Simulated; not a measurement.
# C2H3NOSe: single points with varied inputs, part 2 of 2

Gaussian basis; the settings change from run to run. The steps go on from the part before.

### Step 7. CCSD/def2-mTZVP

Options: multiplicity 3.

Contents of in.yaml:

```yaml
crystal:
  periodic: [false, false, false]
  atoms:
    - {symbol: N, position_ang: [-0.897845, 0.717190, 0.414890]}
    - {symbol: C, position_ang: [0.138122, -0.169790, 0.418815]}
    - {symbol: Se, position_ang: [0.248943, -1.901546, -0.891910]}
    - {symbol: C, position_ang: [1.092975, -0.228550, -0.681907]}
    - {symbol: O, position_ang: [1.896118, 0.466712, -1.217200]}
    - {symbol: H, position_ang: [-1.689373, 0.489609, 0.995956]}
    - {symbol: H, position_ang: [-1.159511, 1.094488, -0.483064]}
    - {symbol: H, position_ang: [0.462871, -0.525311, 1.388819]}
basis:
  gaussian: {orbitals: def2-mTZVP}
magnetization: {spin_polarized: true, initial_magnetization: 2}
hamiltonian: {xc: {name: HF}}
correlation: {method: ccsd}
```

Started as:

```
> dft run in.yaml --threads 4 --pin off --events-out ev --progress --plain --max-ram 10444MiB
```

The program printed, cut to the lines that bear on the results:

```text
Functional definition: HF
  name "HF"
  cite "Fock, Z. Phys. 61, 126 (1930) doi:10.1007/BF01340294"
  parent pbe
[...]
1151 factors; integrals over basis functions are off by at most 1.3e-3 eV
[...]
mean field -70927.53935469 eV, -2606.5389948721 hartree, gradient 5.8e-6 eV, S^2 2.024381; 13 other end points of the search recorded, 0 dependent functions left out
determinant -70927.53935469 eV, -2606.5389948721 hartree, with singles and doubles -70950.69509111 eV, -2607.3899524900 hartree
determinant -70927.32771426 eV, -2606.5312172295 hartree, with singles and doubles -70950.43864878 eV, -2607.3805284080 hartree
determinant -70927.26085255 eV, -2606.5287601072 hartree, with singles and doubles -70950.30821292 eV, -2607.3757349785 hartree
determinant -70926.54385978 eV, -2606.5024111089 hartree, with singles and doubles -70950.09859395 eV, -2607.3680316235 hartree
determinant -70927.53935469 eV, -2606.5389948721 hartree, with singles and doubles -70950.70782132 eV, -2607.3904203166 hartree
determinant -70927.32771426 eV, -2606.5312172295 hartree, with singles and doubles -70950.46191637 eV, -2607.3813834763 hartree
determinant -70927.26085255 eV, -2606.5287601072 hartree, with singles and doubles -70950.33602972 eV, -2607.3767572272 hartree
13 core orbitals not correlated: weight in the atoms' cores, before any rotation towards them, 1.000 or more for the frozen orbitals, at most 0.000 for the correlated occupied ones
reference -70927.53935469 eV, -2606.5389948721 hartree; 20, 18 occupied and 93, 95 virtual orbitals, 1151 factors
second order -22.58072279 eV of doubles, -0.00000000 eV of singles
cycle   1  -23.16846654 eV  change    9.3e-8 eV  update   5.2e-6
Total energy: -70950.70782123 eV, -2607.3904203132 hartree
```

It took 4.2 min on 4 threads of Arm Neoverse V2, shared host; peak memory 2 GiB.

⟨S²⟩ 2.024, T1 0.027.

### Step 8. revPBE/aug-cc-pVDZ

Options: atoms shaken by 0.03 Å, D4 dispersion, relativity set to none.

Contents of in.yaml:

```yaml
crystal:
  periodic: [false, false, false]
  atoms:
    - {symbol: N, position_ang: [-0.905920, 0.694685, 0.392263]}
    - {symbol: C, position_ang: [0.118948, -0.171161, 0.362488]}
    - {symbol: Se, position_ang: [0.269282, -1.901230, -0.882844]}
    - {symbol: C, position_ang: [1.088575, -0.235796, -0.654896]}
    - {symbol: O, position_ang: [1.918591, 0.421970, -1.225224]}
    - {symbol: H, position_ang: [-1.621458, 0.493494, 1.000093]}
    - {symbol: H, position_ang: [-1.097982, 1.110621, -0.498766]}
    - {symbol: H, position_ang: [0.412812, -0.602117, 1.378373]}
basis:
  gaussian: {orbitals: aug-cc-pVDZ}
hamiltonian: {xc: {name: revPBE}, dispersion: d4, pseudopotentials: {relativity: none}}
output: {forces: true}
```

Same command.

The program printed, cut to the lines that bear on the results:

```text
Functional definition: revPBE
  name "revPBE"
  cite "Zhang & Yang, Phys. Rev. Lett. 80, 890 (1998) doi:10.1103/PhysRevLett.80.890"
  cite "Perdew, Burke & Ernzerhof, Phys. Rev. Lett. 77, 3865 (1996) doi:10.1103/PhysRevLett.77.3865"
[...]
1486 factors; their error is unknown
[...]
mean field -71001.77224784 eV, -2609.2670033782 hartree, gradient 2.5e-5 eV, S^2 0.000000; 0 other end points of the search recorded, 0 dependent functions left out
[...]
reference -71001.77232842 eV, -2609.2670063397 hartree; 32, 32 occupied and 123, 123 virtual orbitals, 1486 factors
Total energy: -71002.36838108 eV, -2609.2889108708 hartree
Atom 0 at    -0.905920     0.694685     0.392263 Å, force     1.633113     1.327532    -1.440545 eV/Å
Atom 1 at     0.118948    -0.171161     0.362488 Å, force     0.307480    -1.320260     3.666856 eV/Å
Atom 2 at     0.269282    -1.901230    -0.882844 Å, force    -0.497158    -1.526338    -0.660891 eV/Å
Atom 3 at     1.088575    -0.235796    -0.654896 Å, force     1.083380    -0.231556    -1.215449 eV/Å
Atom 4 at     1.918591     0.421970    -1.225224 Å, force     0.918218     0.996520    -0.442236 eV/Å
Atom 5 at    -1.621458     0.493494     1.000093 Å, force    -2.489050    -0.408882     1.625613 eV/Å
Atom 6 at    -1.097982     1.110621    -0.498766 Å, force    -0.708437     0.489298    -0.500741 eV/Å
Atom 7 at     0.412812    -0.602117     1.378373 Å, force    -0.247545     0.673685    -1.032607 eV/Å
Dipole moment:    -0.710669     0.160890     0.516690 e Å
```

Wall time 1.6 s (4 threads of Arm Neoverse V2, shared host).

Largest force 3.909 eV/Å, dipole 4.29 D.

### Step 9. wB97M-V/x2c-TZVPPall

This run has charge -1, multiplicity 2, atoms shaken by 0.03 Å.

Contents of in.yaml:

```yaml
crystal:
  periodic: [false, false, false]
  atoms:
    - {symbol: N, position_ang: [-0.910624, 0.799732, 0.432417]}
    - {symbol: C, position_ang: [0.111612, -0.178280, 0.394411]}
    - {symbol: Se, position_ang: [0.236044, -1.878270, -0.925347]}
    - {symbol: C, position_ang: [1.101757, -0.205307, -0.697352]}
    - {symbol: O, position_ang: [1.915058, 0.469355, -1.223891]}
    - {symbol: H, position_ang: [-1.660778, 0.476891, 0.962345]}
    - {symbol: H, position_ang: [-1.191260, 1.081432, -0.500331]}
    - {symbol: H, position_ang: [0.479509, -0.489119, 1.439417]}
basis:
  gaussian: {orbitals: x2c-TZVPPall}
total_charge: -1
magnetization: {spin_polarized: true, initial_magnetization: 1}
hamiltonian: {xc: {name: wB97M-V}}
output: {forces: true}
```

Same command.

The program printed, cut to the lines that bear on the results:

```text
Functional definition: wB97M-V
  name "wB97M-V"
  cite "Mardirossian & Head-Gordon, J. Chem. Phys. 144, 214110 (2016) doi:10.1063/1.4952647"
  cite "Becke, J. Chem. Phys. 107, 8554 (1997) doi:10.1063/1.475007"
  cite "Vydrov & Van Voorhis, J. Chem. Phys. 133, 244103 (2010) doi:10.1063/1.3521275"
  # Of w^i u^j: cxij and so on, Table III.
[...]
  gx(w, u) = 1 - cx + cx01*u + cx10*w
  gss(w, u) = css00 + css04*u^4 + css10*w + css20*w^2 + css43*w^4*u^3
  gos(w, u) = cos00 + cos10*w + (cos20 + cos21*u)*w^2 + (cos60 + cos61*u)*w^6
[...]
      + integral(e_c_pw_mod_opposite_spin*gos(b97_w_opposite, b97_u_opposite)) + vv10(b, c)
1251 factors; their error is unknown
257 factors; integrals over basis functions are off by at most 6.0e-6 eV
[...]
mean field -71776.73293866 eV, -2637.7462834788 hartree, gradient 1.4e-5 eV, S^2 0.756109; 2 other end points of the search recorded, 0 dependent functions left out
[...]
reference -71776.73297693 eV, -2637.7462848851 hartree; 33, 32 occupied and 181, 182 virtual orbitals, 1251 factors
Total energy: -71776.73297693 eV, -2637.7462848851 hartree
Relativity: scalar
Atom 0 at    -0.910624     0.799732     0.432417 Å, force     1.147971     1.915752    -0.522435 eV/Å
Atom 1 at     0.111612    -0.178280     0.394411 Å, force     1.319916     1.197165     2.240853 eV/Å
Atom 2 at     0.236044    -1.878270    -0.925347 Å, force     0.378700    -2.145807    -1.774958 eV/Å
Atom 3 at     1.101757    -0.205307    -0.697352 Å, force    -2.107315    -2.678967     2.715478 eV/Å
Atom 4 at     1.915058     0.469355    -1.223891 Å, force     1.592145     2.196236    -1.699166 eV/Å
Atom 5 at    -1.660778     0.476891     0.962345 Å, force    -1.581965    -0.533457     0.624344 eV/Å
Atom 6 at    -1.191260     1.081432    -0.500331 Å, force    -0.155087    -0.283423     0.216086 eV/Å
Atom 7 at     0.479509    -0.489119     1.439417 Å, force    -0.594363     0.332501    -1.800202 eV/Å
Dipole moment:    -0.609036    -0.034471     0.306901 e Å
```

Wall time 40 s (4 threads of Arm Neoverse V2, shared host); peak memory 1.4 GiB.

Largest force 4.358 eV/Å, ⟨S²⟩ 0.756.

### Step 10. rPW86-PBE/def2-SVP

Set apart from the defaults: a grid of angular degree 23, D3(BJ) dispersion, the search for lower states set to off.

Contents of in.yaml:

```yaml
crystal:
  periodic: [false, false, false]
  atoms:
    - {symbol: N, position_ang: [-0.897845, 0.717190, 0.414890]}
    - {symbol: C, position_ang: [0.138122, -0.169790, 0.418815]}
    - {symbol: Se, position_ang: [0.248943, -1.901546, -0.891910]}
    - {symbol: C, position_ang: [1.092975, -0.228550, -0.681907]}
    - {symbol: O, position_ang: [1.896118, 0.466712, -1.217200]}
    - {symbol: H, position_ang: [-1.689373, 0.489609, 0.995956]}
    - {symbol: H, position_ang: [-1.159511, 1.094488, -0.483064]}
    - {symbol: H, position_ang: [0.462871, -0.525311, 1.388819]}
basis:
  gaussian: {orbitals: def2-SVP, final_grid: {core_spheres: 8, valence_spheres: 7, degree: 23}}
hamiltonian: {xc: {name: rPW86-PBE}, dispersion: d3bj}
scf: {lower_state_search: off}
output: {forces: true}
```

Launched as before.

The program printed, cut to the lines that bear on the results:

```text
Functional definition: rPW86-PBE
  name "rPW86-PBE"
  cite "Murray, Lee & Langreth, J. Chem. Theory Comput. 5, 2754 (2009) doi:10.1021/ct900365q"
  cite "Perdew, Burke & Ernzerhof, Phys. Rev. Lett. 77, 3865 (1996) doi:10.1103/PhysRevLett.77.3865"
  parent pbe
[...]
1151 factors; their error is unknown
[...]
mean field -71030.54642923 eV, -2610.3244350404 hartree, gradient 7.0e-6 eV, S^2 0.000000; 0 other end points of the search recorded, 0 dependent functions left out
[...]
reference -71030.54651839 eV, -2610.3244383173 hartree; 32, 32 occupied and 71, 71 virtual orbitals, 1151 factors
Total energy: -71030.73289584 eV, -2610.3312875622 hartree
Atom 0 at    -0.897845     0.717190     0.414890 Å, force     0.163709     0.313663     0.240663 eV/Å
Atom 1 at     0.138122    -0.169790     0.418815 Å, force    -0.037772     0.110500     0.136511 eV/Å
Atom 2 at     0.248943    -1.901546    -0.891910 Å, force    -0.278589    -1.049149    -0.401678 eV/Å
Atom 3 at     1.092975    -0.228550    -0.681907 Å, force    -0.519351    -0.455576     0.445479 eV/Å
Atom 4 at     1.896118     0.466712    -1.217200 Å, force     1.248003     1.062787    -0.816328 eV/Å
Atom 5 at    -1.689373     0.489609     0.995956 Å, force    -0.520862    -0.095001     0.353331 eV/Å
Atom 6 at    -1.159511     1.094488    -0.483064 Å, force    -0.197287     0.242411    -0.520995 eV/Å
Atom 7 at     0.462871    -0.525311     1.388819 Å, force     0.142148    -0.129636     0.563017 eV/Å
Dipole moment:    -0.678938     0.169523     0.465904 e Å
Checks for a lower state left out: stability, starts, cluster_reference, orbital_swaps, neighbouring_geometries, increment
```

It took 0.5 s on 4 threads of Arm Neoverse V2, shared host.

Largest force 1.831 eV/Å, dipole 4.04 D.

### Step 11. All runs side by side

```csv
level,charge,multiplicity,geometry,functions,energy (eV),time
LC-wPBE/aug-cc-pVDZ,0,3,relaxed,155,-70992.381,10 s
revPBE/def2-SVPD,1,2,relaxed,148,-70981.381,12 s
revPBE/cc-pVDZ,0,3,relaxed,98,-70998.500,4.2 s
B3LYP/def2-SVPD,0,1,shaken,148,-71596.343,2.2 s
B2PLYP/def2-SVPD,0,1,"relaxed, point charge",148,-70981.233,8 s
CCSD/def2-mTZVP,0,3,relaxed,126,-70950.708,4.2 min
revPBE/aug-cc-pVDZ,0,1,shaken,155,-71002.368,1.6 s
wB97M-V/x2c-TZVPPall,-1,2,shaken,214,-71776.733,40 s
rPW86-PBE/def2-SVP,0,1,relaxed,103,-71030.733,0.5 s
```

### Step 12. What came out

The summary covers parts 1 to 2.

| quantity | value |
| --- | --- |
| runs | 9 |
| quickest | rPW86-PBE/def2-SVP, 0.5 s |
| slowest | CCSD/def2-mTZVP, 4.2 min |

In words: The runs differ in state or geometry as well as level, so their energies can't be set against each other. Run time spans a factor of 501, from rPW86-PBE/def2-SVP to CCSD/def2-mTZVP. The jobs differ in tasks and options as well as level. At the PBE0-D4/def2-TZVP geometry and in the same state, the sound runs without point charges leave forces up to 1.83 eV/Å (rPW86-PBE/def2-SVP), against 12.0 eV/Å where the atoms were moved.
